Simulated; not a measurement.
# InSb: a Sb vacancy, part 3 of 4

What does a Sb vacancy do to the electrons of InSb (Cmc2_1 host)? The defect is relaxed in a supercell and its densities are compared with the perfect crystal's.

DFT PBE, scalar-relativistic, plane waves, PAW. The steps go on from the part before.

**4. The neutral defect**

input.yaml reads:

```yaml
crystal:
  lattice:
    - [0.0, 8.005246, 7.616298]
    - [0.0, -8.005246, 7.616298]
    - [13.875285, 0.0, -7.616298]
  atoms:
    - { symbol: In, position: [0.0750862982, 0.4065695273, 1.83504e-05] }
    - { symbol: In, position: [0.6182491144, 0.9601660595, -9.11977e-05], spin: 0.2 }
    - { symbol: In, position: [0.4056834303, 0.244507686, 0.1622369444] }
    - { symbol: In, position: [0.9082999803, 0.7376266107, 0.1613450225] }
    - { symbol: In, position: [0.7419192955, 0.0783396114, 0.3311744221] }
    - { symbol: In, position: [0.2364311915, 0.572225424, 0.3265176105] }
    - { symbol: In, position: [0.0746314145, 0.9114109084, 0.5005142903] }
    - { symbol: In, position: [0.5740806155, 0.4108488062, 0.4993852376] }
    - { symbol: In, position: [0.4106546918, 0.7470766959, 0.6686797927] }
    - { symbol: In, position: [0.9098289069, 0.2456637075, 0.6733647336] }
    - { symbol: In, position: [0.7470322311, 0.5762544488, 0.8385773831] }
    - { symbol: In, position: [0.2434422663, 0.0821527913, 0.8377040341] }
    - { symbol: In, position: [0.6819560833, 0.2644544258, -7.01132e-05], spin: 0.2 }
    - { symbol: In, position: [0.1618473273, 0.8281026163, -0.0001054824] }
    - { symbol: In, position: [0.9405101081, 0.1481562653, 0.1329647361], spin: 0.2 }
    - { symbol: In, position: [0.5032164091, 0.6614581253, 0.159408458] }
    - { symbol: In, position: [0.3232988807, 0.9905515704, 0.3265121444] }
    - { symbol: In, position: [0.8252608292, 0.4887137444, 0.3316977767] }
    - { symbol: In, position: [0.6630756299, 0.8272158697, 0.5003318651] }
    - { symbol: In, position: [0.1626810839, 0.3268412847, 0.499574994] }
    - { symbol: In, position: [0.9967285835, 0.6640105926, 0.6734139517] }
    - { symbol: In, position: [0.4934841035, 0.1569133107, 0.6681853964] }
    - { symbol: In, position: [0.3436991872, 0.5020032983, 0.8405309661] }
    - { symbol: In, position: [0.8075069794, 1.0153098507, 0.8669200961], spin: 0.2 }
    - { symbol: Sb, position: [0.263038062, 0.5973827986, -1.64476e-05] }
    - { symbol: Sb, position: [0.0853069364, 0.9383244713, 0.1597454464] }
    - { symbol: Sb, position: [0.6014831884, 0.4239851346, 0.1579806396] }
    - { symbol: Sb, position: [0.4307454069, 0.7589219234, 0.3269824124] }
    - { symbol: Sb, position: [0.9304930229, 0.2605537966, 0.326659614] }
    - { symbol: Sb, position: [0.7662640777, 0.5982793012, 0.5017757294] }
    - { symbol: Sb, position: [0.2643994875, 0.0964699564, 0.4981289216] }
    - { symbol: Sb, position: [0.1036945837, 0.4319037137, 0.6729212661] }
    - { symbol: Sb, position: [0.6037590551, 0.9338002625, 0.6732241556] }
    - { symbol: Sb, position: [0.4433888976, 0.2659365642, 0.8418853095] }
    - { symbol: Sb, position: [0.9254239113, 0.7786696215, 0.8401147159] }
    - { symbol: Sb, position: [0.3627206835, 0.0109476263, -2.5113e-06] }
    - { symbol: Sb, position: [0.839916393, 0.4958953956, -3.88679e-05] }
    - { symbol: Sb, position: [0.6842959007, 0.8560929047, 0.1559233673] }
    - { symbol: Sb, position: [0.1691121671, 0.332436633, 0.163940859] }
    - { symbol: Sb, position: [0.0114378548, 0.6807465887, 0.3321167984] }
    - { symbol: Sb, position: [0.5121932943, 0.1814010625, 0.3306115348] }
    - { symbol: Sb, position: [0.3460329834, 0.5168668666, 0.4989231954] }
    - { symbol: Sb, position: [0.847083158, 0.0178985385, 0.5009665944] }
    - { symbol: Sb, position: [0.6792615883, 0.3486009061, 0.6677933884] }
    - { symbol: Sb, position: [0.1815399313, 0.8507349154, 0.6692984642] }
    - { symbol: Sb, position: [0.0052693464, 0.1686165069, 0.8360238265] }
    - { symbol: Sb, position: [0.5283156935, 0.6999577324, 0.8438700206] }
magnetization:
  spin_polarized: true
basis:
  ecutwfc: 420
  fft_grid_basis: typed
kpoints:
  mp_grid: { grid: [1, 1, 1] }
hamiltonian:
  xc: pbe
  pseudopotentials: { kind: paw }
scf:
  occupations: { method: gaussian, width: 0.05 }
output:
  forces: true
  stress: false
  eigenvalues: true
  bader: true
  write_density: true
  volumetric_format: npy
  populations: true
```

Command:

```sh
$ dft run input.yaml --threads 8 --pin off --max-ram 16384MiB --backend cpu --events-out ev --progress --plain --runs-dir out
```

Output:

```text
Warning: RAYON_NUM_THREADS=8 ignored (pool sized by the plan → 8); use --threads N
[... 9 set-up lines as earlier in the session ...]
Crystal: 47 atoms, lattice volume = 1691.962 Å³
Basis set: ecut = 420 eV, 33113 PW (Γ), exchange–correlation on 150×150×216 points (8 copies of the dense FFT grid, shifted against one another)
Bands: 395, of which v1, the nominal top of the filled ones, is band 329 counted from 1 (328 counted from 0)
[... 2 set-up lines as earlier in the session ...]
Magnetic group: BNS 1.1 (UNI 1), of the structure as read, at distance tolerance 1.2e-4 Å
k-points: 1
[... 6 set-up lines as earlier in the session ...]
Starting moments: Σ|m| = 0.8 μB on 4 of 47 sites
[... 2 set-up lines as earlier in the session ...]
iter 1 solved again at ethr=1.55e-3 eV; its pass at ethr=3.10e-3 eV (dr2=1.02e1 eV) is discarded
SCF iter   1: F=—  HF=-283496.927828 eV  |F-HF|=—  |Δ(HF+E_count)|=         —  Δρ=1.07e-2 (↑1.07e-2 ↓1.03e-2)  dr2=1.02e1  dr2_m=9.10e-2  M=0.090 μB ∫|m|=0.145 μB  β_m=0.30  ethr=1.55e-3  ⟨swp⟩=2.0  Hψ=4067  notcnv=0
preconditioner: auto → Kerker (q_TF=auto, 2.330 Å⁻¹)  [metal: Δε(μ)=0.008 eV  Ē_g=12.680 eV  σ=0.050 eV  W_gap=0.09  n_scr=354 (ndim 8)  ℏωp=18.7 eV  f_vac=0.037  D(μ)=22.42/eV (n_scr^D=102)]
spin=Collinear: Kerker preconditioning applied to the charge; magnetization (m = ρ↑ − ρ↓) channel mixes plain (no charge-response kernel on spin).
SCF iter   2: F=—  HF=-283496.021150 eV  |F-HF|=—  |Δ(HF+E_count)|=   9.07e-1  Δρ=8.34e-3 (↑8.34e-3 ↓8.18e-3)  dr2=6.11e0  dr2_m=4.56e-2  M=0.080 μB ∫|m|=0.126 μB  β_m=0.30  ethr=1.55e-3  ⟨swp⟩=1.0  Hψ=790  notcnv=0
SCF iter   3: F=—  HF=-283495.278448 eV  |F-HF|=—  |Δ(HF+E_count)|=   7.43e-1  Δρ=2.93e-3 (↑2.37e-3 ↓2.93e-3)  dr2=5.63e-1  dr2_m=2.28e-2  M=0.074 μB ∫|m|=0.110 μB  β_m=0.30  ethr=9.30e-4  ⟨swp⟩=3.0  Hψ=1482  notcnv=0
SCF iter   4: F=—  HF=-283495.136054 eV  |F-HF|=—  |Δ(HF+E_count)|=   1.42e-1  Δρ=1.33e-3 (↑1.31e-3 ↓1.33e-3)  dr2=1.85e-1  dr2_m=1.14e-2  M=0.065 μB ∫|m|=0.095 μB  β_m=0.30  ethr=8.57e-5  ⟨swp⟩=2.0  Hψ=1356  notcnv=0  defer=114
SCF iter   5: F=—  HF=-283495.168461 eV  |F-HF|=—  |Δ(HF+E_count)|=   3.24e-2  Δρ=1.18e-3 (↑1.18e-3 ↓1.04e-3)  dr2=9.46e-2  dr2_m=5.73e-3  M=0.058 μB ∫|m|=0.083 μB  β_m=0.30  ethr=2.82e-5  ⟨swp⟩=2.0  Hψ=1104  notcnv=0  defer=114
SCF iter   6: F=—  HF=-283495.211117 eV  |F-HF|=—  |Δ(HF+E_count)|=   4.27e-2  Δρ=6.03e-4 (↑5.00e-4 ↓6.03e-4)  dr2=8.86e-3  dr2_m=2.87e-3  M=0.051 μB ∫|m|=0.073 μB  β_m=0.30  ethr=1.44e-5  ⟨swp⟩=2.0  Hψ=882  notcnv=0  defer=114
SCF iter   7: F=—  HF=-283495.216808 eV  |F-HF|=—  |Δ(HF+E_count)|=   5.69e-3  Δρ=4.60e-4 (↑3.86e-4 ↓4.60e-4)  dr2=5.89e-3  dr2_m=1.44e-3  M=0.046 μB ∫|m|=0.065 μB  β_m=0.30  ethr=1.35e-6  ⟨swp⟩=2.0  Hψ=774  notcnv=0  defer=114
Mixer restart at iter 7: flushing history
spin-set hold released at iteration 7 (site moments contracting): the magnetisation degrees of freedom join the quasi-Newton model from the next iteration; the mixer history was flushed
SCF iter   8: F=—  HF=-283495.219827 eV  |F-HF|=—  |Δ(HF+E_count)|=   3.02e-3  Δρ=3.46e-4 (↑2.87e-4 ↓3.46e-4)  dr2=4.40e-3  dr2_m=7.24e-4  M=0.041 μB ∫|m|=0.057 μB  β_m=0.65  ethr=8.97e-7  ⟨swp⟩=1.0  Hψ=676  notcnv=0  defer=114
SCF iter   9: F=—  HF=-283495.225332 eV  |F-HF|=—  |Δ(HF+E_count)|=   5.50e-3  Δρ=5.65e-5 (↑5.33e-5 ↓5.65e-5)  dr2=1.18e-3  dr2_m=3.46e-6  M=0.022 μB ∫|m|=0.029 μB  β_m=0.82  ethr=6.70e-7  ⟨swp⟩=2.0  Hψ=864  notcnv=0  defer=114
SCF iter  10: F=—  HF=-283495.226131 eV  |F-HF|=—  |Δ(HF+E_count)|=   8.00e-4  Δρ=2.81e-5 (↑2.77e-5 ↓2.81e-5)  dr2=4.49e-4  dr2_m=3.37e-7  M=0.012 μB ∫|m|=0.015 μB  β_m=0.91  ethr=1.79e-7  ⟨swp⟩=2.0  Hψ=864  notcnv=0  defer=114
SCF iter  11: F=—  HF=-283495.226355 eV  |F-HF|=—  |Δ(HF+E_count)|=   2.24e-4  Δρ=1.17e-5 (↑1.16e-5 ↓1.17e-5)  dr2=4.35e-5  dr2_m=4.68e-8  M=0.000 μB ∫|m|=0.001 μB  β_m=0.96  ethr=6.84e-8  ⟨swp⟩=2.0  Hψ=864  notcnv=0  defer=114
SCF iter  12: F=—  HF=-283495.227280 eV  |F-HF|=—  |Δ(HF+E_count)|=   9.25e-4  Δρ=4.44e-6 (↑4.25e-6 ↓4.44e-6)  dr2=9.39e-6  dr2_m=4.73e-9  M=-0.001 μB ∫|m|=0.002 μB  β_m=0.98  ethr=6.62e-9  ⟨swp⟩=2.0  Hψ=816  notcnv=0  defer=114
SCF iter  13: F=—  HF=-283495.227285 eV  |F-HF|=—  |Δ(HF+E_count)|=   4.68e-6  Δρ=2.45e-6 (↑2.45e-6 ↓2.44e-6)  dr2=2.45e-6  dr2_m=2.31e-9  M=-0.001 μB ∫|m|=0.001 μB  β_m=0.99  ethr=1.43e-9  ⟨swp⟩=2.0  Hψ=864  notcnv=0  defer=114
SCF iter  14: F=—  HF=-283495.227286 eV  |F-HF|=—  |Δ(HF+E_count)|=   1.05e-6  Δρ=1.39e-6 (↑1.39e-6 ↓1.38e-6)  dr2=4.73e-7  dr2_m=1.72e-10  M=-0.000 μB ∫|m|=0.000 μB  β_m=0.94  ethr=3.73e-10  ⟨swp⟩=2.0  Hψ=1058  notcnv=0  defer=114
SCF iter  15: F=-283495.227286 eV  HF=-283495.227286 eV  |F-HF|=6.81e-9  |Δ(HF+E_count)|=   2.04e-8  Δρ=4.22e-7 (↑4.19e-7 ↓4.22e-7)  dr2=4.89e-8  dr2_m=4.48e-11  M=0.000 μB ∫|m|=0.000 μB  ethr=1.52e-11  ⟨swp⟩=10.0  Hψ=4407  notcnv=0
SCF 1 converged in 15 iterations: F = -283495.227286 eV  dr2 = 4.89e-8
WARN: the starting moments were not kept: the SCF closed with an absolute magnetisation of 2.2e-5 μB, where they sum to 0.8 μB in size (4 sites). That is at most 0.1 of that sum. Measured as dr2_m measures the in/out step, that magnetisation stands 2.0e-12 eV from none, at or under the dr2_threshold of 1.0e-7 eV: it is no larger than a step whose dr2_m would equal this threshold. The system may hold no moment; this SCF shows only that its start led to no more than that. To try another start: raise the starting moments (crystal.atoms[].spin, magnetization.per_species, magnetization.initial_magnetization, or on a non-collinear deck that types none of these the spinor_matrix: blocks that start its atoms; where the total moment is fixed, keep their sum and leave initial_magnetization as it is; typed ones take the place of any that the run laid by itself, positive ones on a crystal's lanthanoids without a Hubbard term where scf.initial_density.shell_occupations: [] is typed) or, if the notice of its spin-set hold's release reads "site moments contracting" or "site moments show no strong build", lengthen the hold (scf.mixing.spin_hold: { on: { confirm: 4 } }). Each may lead to a state that holds a moment. A second SCF, from the converged charge density, with the starting moments and any scf.initial_density.shell_occupations laid on it anew, would have followed, and was not run: the deck does not ask for one (magnetization.retry_lost_moments is false, the default). To let it run, set magnetization.retry_lost_moments: true and run the deck again, where that key's refused combinations let it; where memory then withholds it, that run's warning says so.
SCF converged after 15 iterations
Magnetization: 0.0000 μB (328.5000 up, 328.5000 down)
Absolute magnetization: 0.0000 μB (∫|ρ↑−ρ↓|, with the PAW one-centre terms)
Spin contamination: 0.0000 ħ² per cell (⟨S²⟩ above its minimum at these occupations)
Per-site moments (μB) at R_I (Å): [(1.763254013605823e-7, 1.1653232580610071), (-6.131216733555803e-7, 1.1988507604853422), (2.0595206620953596e-7, 1.171081410058534), (2.1270448277641356e-7, 1.1742300753288024), (1.542483186853164e-7, 1.1681560579275783), (1.259567839385556e-7, 1.1666255239218122), (1.1921802886699479e-7, 1.1672392274814545), (1.2283973313637158e-7, 1.1673884729197048), (1.454608838829533e-7, 1.1680838435200736), (1.3153994153540682e-7, 1.166577035497813), (2.2405046741903527e-7, 1.1742098804460113), (2.1280832831216527e-7, 1.1710910147446347), (-6.85049029002499e-7, 1.2280143705549027), (1.6340780215725884e-7, 1.1692298262471676), (-5.875286949201774e-7, 1.2143940244517917), (1.4629370522407618e-7, 1.1738045886880089), (1.1105308205274194e-7, 1.1804218529603343), (9.925300579055415e-8, 1.1619058517291243), (9.127243054668962e-8, 1.1672915224281508), (8.818923650861844e-8, 1.167198133176389), (1.1812010635213538e-7, 1.1804438010332965), (9.505809213618711e-8, 1.161880223895099), (1.527159311750042e-7, 1.173710580113542), (-5.85317954328302e-7, 1.214389624675999), (-1.0334204912156058e-7, 1.1692298262471676), (-5.837494452916284e-8, 1.1724070084344504), (-1.2881302541867869e-7, 1.1808857998131241), (-6.133296956257411e-8, 1.1862011911592225), (9.048944662719595e-8, 1.1619058517291243), (-1.0731099277601803e-7, 1.1672915224281508), (-1.0433344304440657e-7, 1.167198133176389), (-7.077362205786228e-8, 1.1861858323945995), (1.0204180806531165e-7, 1.161880223895099), (-1.1644864442747924e-7, 1.180888240818996), (-6.069297539046305e-8, 1.1723873828210194), (3.482271158238808e-8, 1.1778242814169118), (-2.6376190965164382e-8, 1.1653232580610071), (3.0399447246852585e-8, 1.1742300753288024), (3.828669459365147e-8, 1.171081410058534), (-2.7865135240328676e-8, 1.1666255239218122), (-4.5180919549784406e-8, 1.1681560579275783), (-2.080086174120657e-8, 1.1673884729197048), (-3.04142562981499e-8, 1.1672392274814545), (-3.216784303134157e-8, 1.166577035497813), (-4.1910902523045776e-8, 1.1680838435200736), (3.6144552853887594e-8, 1.1710910147446347), (3.992539373412865e-8, 1.1742098804460113)]
Free energy (F): -283495.227286 eV
Harris-Foulkes:  -283495.227286 eV  (|F-HF|=6.81e-9)
Internal energy: -283495.199076 eV  (E = F + TS)
E sigma→0 (E₀):  -283495.213181 eV
Entropy (-TS):   -0.028209 eV (-0.600 meV/atom)
Fermi energy:    6.748764 eV
--- Per-component energies (eV) ---
  E_band       = -6463.058600
  E_kinetic    = 10563.411463
  E_local      = -76290.846183  (includes V_loc(G=0)·N_el)
  E_nonlocal   = 17144.298744
  E_hartree    = 32683.298987
  E_xc         = -8334.652933
  E_vxc        = -4573.758139  (∫ρ·V_xc dr)
  E_paw        = -204959.010063  (= ΣΔE_a)
  E_vpaw       = -18672.770852  (= ΣTr[D̂ρ^β])
  E_aug_tail   = 0.000584  (compensation charges beyond the density's cutoff)
  E_ewald      = -54301.699674
  E_smearing   = -0.028209  (= −TS)
  E_closure    = 0.000000  (closes the sum)
  Σ components = -283495.227286   (vs F -283495.227286, Δ=0.00e0)
--- Forces (eV/Å), atoms counted from 1 ---
  atom   1  In    -0.00038853     0.00975993     0.02131800
  atom   2  In    -0.00288438     0.00286462     0.00380930
  atom   3  In     0.00159636     0.00395241     0.00063506
  atom   4  In     0.00241300     0.00690259     0.00035262
  atom   5  In     0.00093754     0.00702419    -0.00393469
  atom   6  In     0.00819260     0.00682667     0.01396380
  atom   7  In    -0.00567895     0.00219716     0.01440241
  atom   8  In     0.00627293     0.00069141     0.01444490
  atom   9  In     0.00039920     0.00735433    -0.00396356
  atom  10  In    -0.00751315     0.00745039     0.01424567
  atom  11  In    -0.00279080     0.00654954    -0.00057063
  atom  12  In    -0.00134543     0.00309940     0.00144533
  atom  13  In    -0.00111823    -0.00876281     0.01175460
  atom  14  In     0.00084079     0.00454087     0.01527719
  atom  15  In    -0.01297933     0.01200338     0.00576586
  atom  16  In     0.00394319     0.02158203     0.00400412
  atom  17  In    -0.01505699    -0.00800710    -0.00691895
  atom  18  In     0.00901434    -0.00902160     0.00563012
  atom  19  In     0.01716846    -0.01152722    -0.01539744
  atom  20  In    -0.01755771    -0.01280726    -0.01592856
  atom  21  In     0.01435243    -0.00699552    -0.00614663
  atom  22  In    -0.00863889    -0.00993448     0.00757007
  atom  23  In    -0.00507298     0.02244884     0.00508381
  atom  24  In     0.01330024     0.01080458     0.00722004
  atom  25  Sb    -0.00000885    -0.01262368    -0.01630769
  atom  26  Sb     0.01695345     0.00846270     0.00472012
  atom  27  Sb    -0.00782262    -0.02316438     0.00158745
  atom  28  Sb     0.00181467     0.00452598    -0.00270872
  atom  29  Sb     0.02841875     0.01876367     0.00125754
  atom  30  Sb    -0.01791373     0.00334235    -0.01839188
  atom  31  Sb     0.01697354     0.00526154    -0.01784356
  atom  32  Sb    -0.00143982     0.00437162    -0.00296836
  atom  33  Sb    -0.02819462     0.01862182     0.00227422
  atom  34  Sb     0.00899032    -0.02185618     0.00135665
  atom  35  Sb    -0.01641128     0.01141413     0.00414516
  atom  36  Sb    -0.00066586    -0.00146247    -0.00791306
  atom  37  Sb     0.00026101    -0.01508988    -0.01400969
  atom  38  Sb     0.00174298    -0.01161916    -0.01161515
  atom  39  Sb     0.00233607    -0.00142570    -0.00120997
  atom  40  Sb    -0.00415341    -0.00639451    -0.00723213
  atom  41  Sb    -0.00878081     0.00336863    -0.00919597
  atom  42  Sb     0.00301601    -0.01551058     0.01756234
  atom  43  Sb    -0.00429152    -0.01776561     0.01594721
  atom  44  Sb     0.00406737    -0.00569537    -0.00915010
  atom  45  Sb     0.00830057     0.00243573    -0.00961149
  atom  46  Sb    -0.00340082    -0.00189453    -0.00449287
  atom  47  Sb     0.00280304    -0.01506327    -0.01025085
  max |Σ_I F_I| component: 1.17e-5 eV/Å
--- Band table (eV) ---
[... 2 lines left out ...]
--- Löwdin populations: 47 sites ---
  site symbol       q [e]    m [muB]
     0     In     13.0653     0.0000
     1     In     13.0609    -0.0000
     2     In     13.0564     0.0000
     3     In     13.0566     0.0000
     4     In     13.0534     0.0000
     5     In     13.0410     0.0000
     6     In     13.0400     0.0000
     7     In     13.0400     0.0000
     8     In     13.0535     0.0000
     9     In     13.0410     0.0000
    10     In     13.0566     0.0000
    11     In     13.0564     0.0000
    12     In     13.0933    -0.0000
    13     In     13.0427     0.0000
    14     In     13.0778    -0.0000
    15     In     13.0221     0.0000
    16     In     13.0337     0.0000
    17     In     13.0420     0.0000
    18     In     13.0284     0.0000
    19     In     13.0283     0.0000
    20     In     13.0337     0.0000
    21     In     13.0420     0.0000
    22     In     13.0221     0.0000
    23     In     13.0778    -0.0000
    24     Sb     14.8880    -0.0000
    25     Sb     14.8993    -0.0000
    26     Sb     14.9023    -0.0000
    27     Sb     14.9102    -0.0000
    28     Sb     14.9112     0.0000
    29     Sb     14.9120    -0.0000
    30     Sb     14.9120    -0.0000
    31     Sb     14.9102    -0.0000
    32     Sb     14.9112     0.0000
    33     Sb     14.9024    -0.0000
    34     Sb     14.8992    -0.0000
    35     Sb     14.9168     0.0000
    36     Sb     14.9076    -0.0000
    37     Sb     14.9112     0.0000
    38     Sb     14.9039     0.0000
    39     Sb     14.9224    -0.0000
    40     Sb     14.9207    -0.0000
    41     Sb     14.9135    -0.0000
    42     Sb     14.9135    -0.0000
    43     Sb     14.9224    -0.0000
    44     Sb     14.9207    -0.0000
    45     Sb     14.9040    -0.0000
    46     Sb     14.9112     0.0000
  spilling = 0.001383 (of n_electrons = 657.000000)
--- Bader charges: 47 sites ---
  site symbol  charge [e]  shift [e]    m [muB]
     0     In      0.4008     0.0001     0.0000
     1     In      0.2969     0.0000     0.0000
     2     In      0.4203     0.0001     0.0000
     3     In      0.4218     0.0001     0.0000
     4     In      0.4257     0.0001     0.0000
     5     In      0.4382     0.0001     0.0000
     6     In      0.4441     0.0002     0.0000
     7     In      0.4441     0.0002     0.0000
     8     In      0.4257     0.0001     0.0000
     9     In      0.4382     0.0001     0.0000
    10     In      0.4218     0.0001     0.0000
    11     In      0.4202     0.0001     0.0000
    12     In      0.2918     0.0000     0.0000
    13     In      0.4290     0.0001     0.0000
    14     In      0.3023     0.0000     0.0000
    15     In      0.4446     0.0001     0.0000
    16     In      0.4433     0.0001     0.0000
    17     In      0.4379     0.0002     0.0000
    18     In      0.4468     0.0001     0.0000
    19     In      0.4468     0.0001     0.0000
    20     In      0.4433     0.0001     0.0000
    21     In      0.4379     0.0002     0.0000
    22     In      0.4446     0.0001     0.0000
    23     In      0.3023     0.0000     0.0000
    24     Sb     -0.4169     0.0002     0.0000
    25     Sb     -0.4214     0.0001     0.0000
    26     Sb     -0.4210     0.0000     0.0000
    27     Sb     -0.4287     0.0000     0.0000
    28     Sb     -0.4367     0.0001     0.0000
    29     Sb     -0.4403     0.0001     0.0000
    30     Sb     -0.4402     0.0001     0.0000
    31     Sb     -0.4287     0.0000     0.0000
    32     Sb     -0.4366     0.0001     0.0000
    33     Sb     -0.4211     0.0000     0.0000
    34     Sb     -0.4212     0.0001     0.0000
    35     Sb     -0.4293     0.0001     0.0000
    36     Sb     -0.4105     0.0001     0.0000
    37     Sb     -0.4220     0.0001     0.0000
    38     Sb     -0.4163     0.0001     0.0000
    39     Sb     -0.4449     0.0002     0.0000
    40     Sb     -0.4408     0.0002     0.0000
    41     Sb     -0.4339     0.0002     0.0000
    42     Sb     -0.4339     0.0002     0.0000
    43     Sb     -0.4449     0.0002     0.0000
    44     Sb     -0.4407     0.0002     0.0000
    45     Sb     -0.4164     0.0001     0.0000
    46     Sb     -0.4220     0.0001     0.0000
  estimated error of the sums over rays = 4.1e-4 e
```

It took 69 s on 8 threads of Arm Neoverse V2, shared host; peak memory 3.7 GiB.

Density of the defect cell less that of the perfect one in a lattice plane of the grid's cell (edges 11.05 and 11.05 Å, at 0.000 of the third edge), which holds In and Sb.

Ten even steps from '0' (-19.22 e/Å³) to '9' (9.35 e/Å³):
```
666666666666656976666666
666666666666643666666666
666666666666665666666666
666666666666666666666666
666666666666666666666666
666666666666666666666666
666666666666666666666666
666666666666666666666666
666666666666666666665566
666666666666666666678666
666666666666666666677766
666666666666666666666666
666666666666666435666666
666666666666666557666666
666666666666666799766666
666666666666666677666666
666666666666666666556666
666666666666666665026666
666666665776666666556666
666666665876667876666666
```
Columns run along the first of these edges and rows up along the second, over one cell in 24 and 20 even steps from the bottom left corner. Atoms in the plane (fractional): In at (0.08, 0.41), In at (0.62, 0.96), In at (0.68, 0.26), In at (0.16, 0.83), Sb at (0.26, 0.60), Sb at (0.36, 0.01), Sb at (0.84, 0.50).

[end of part 3 of 4]
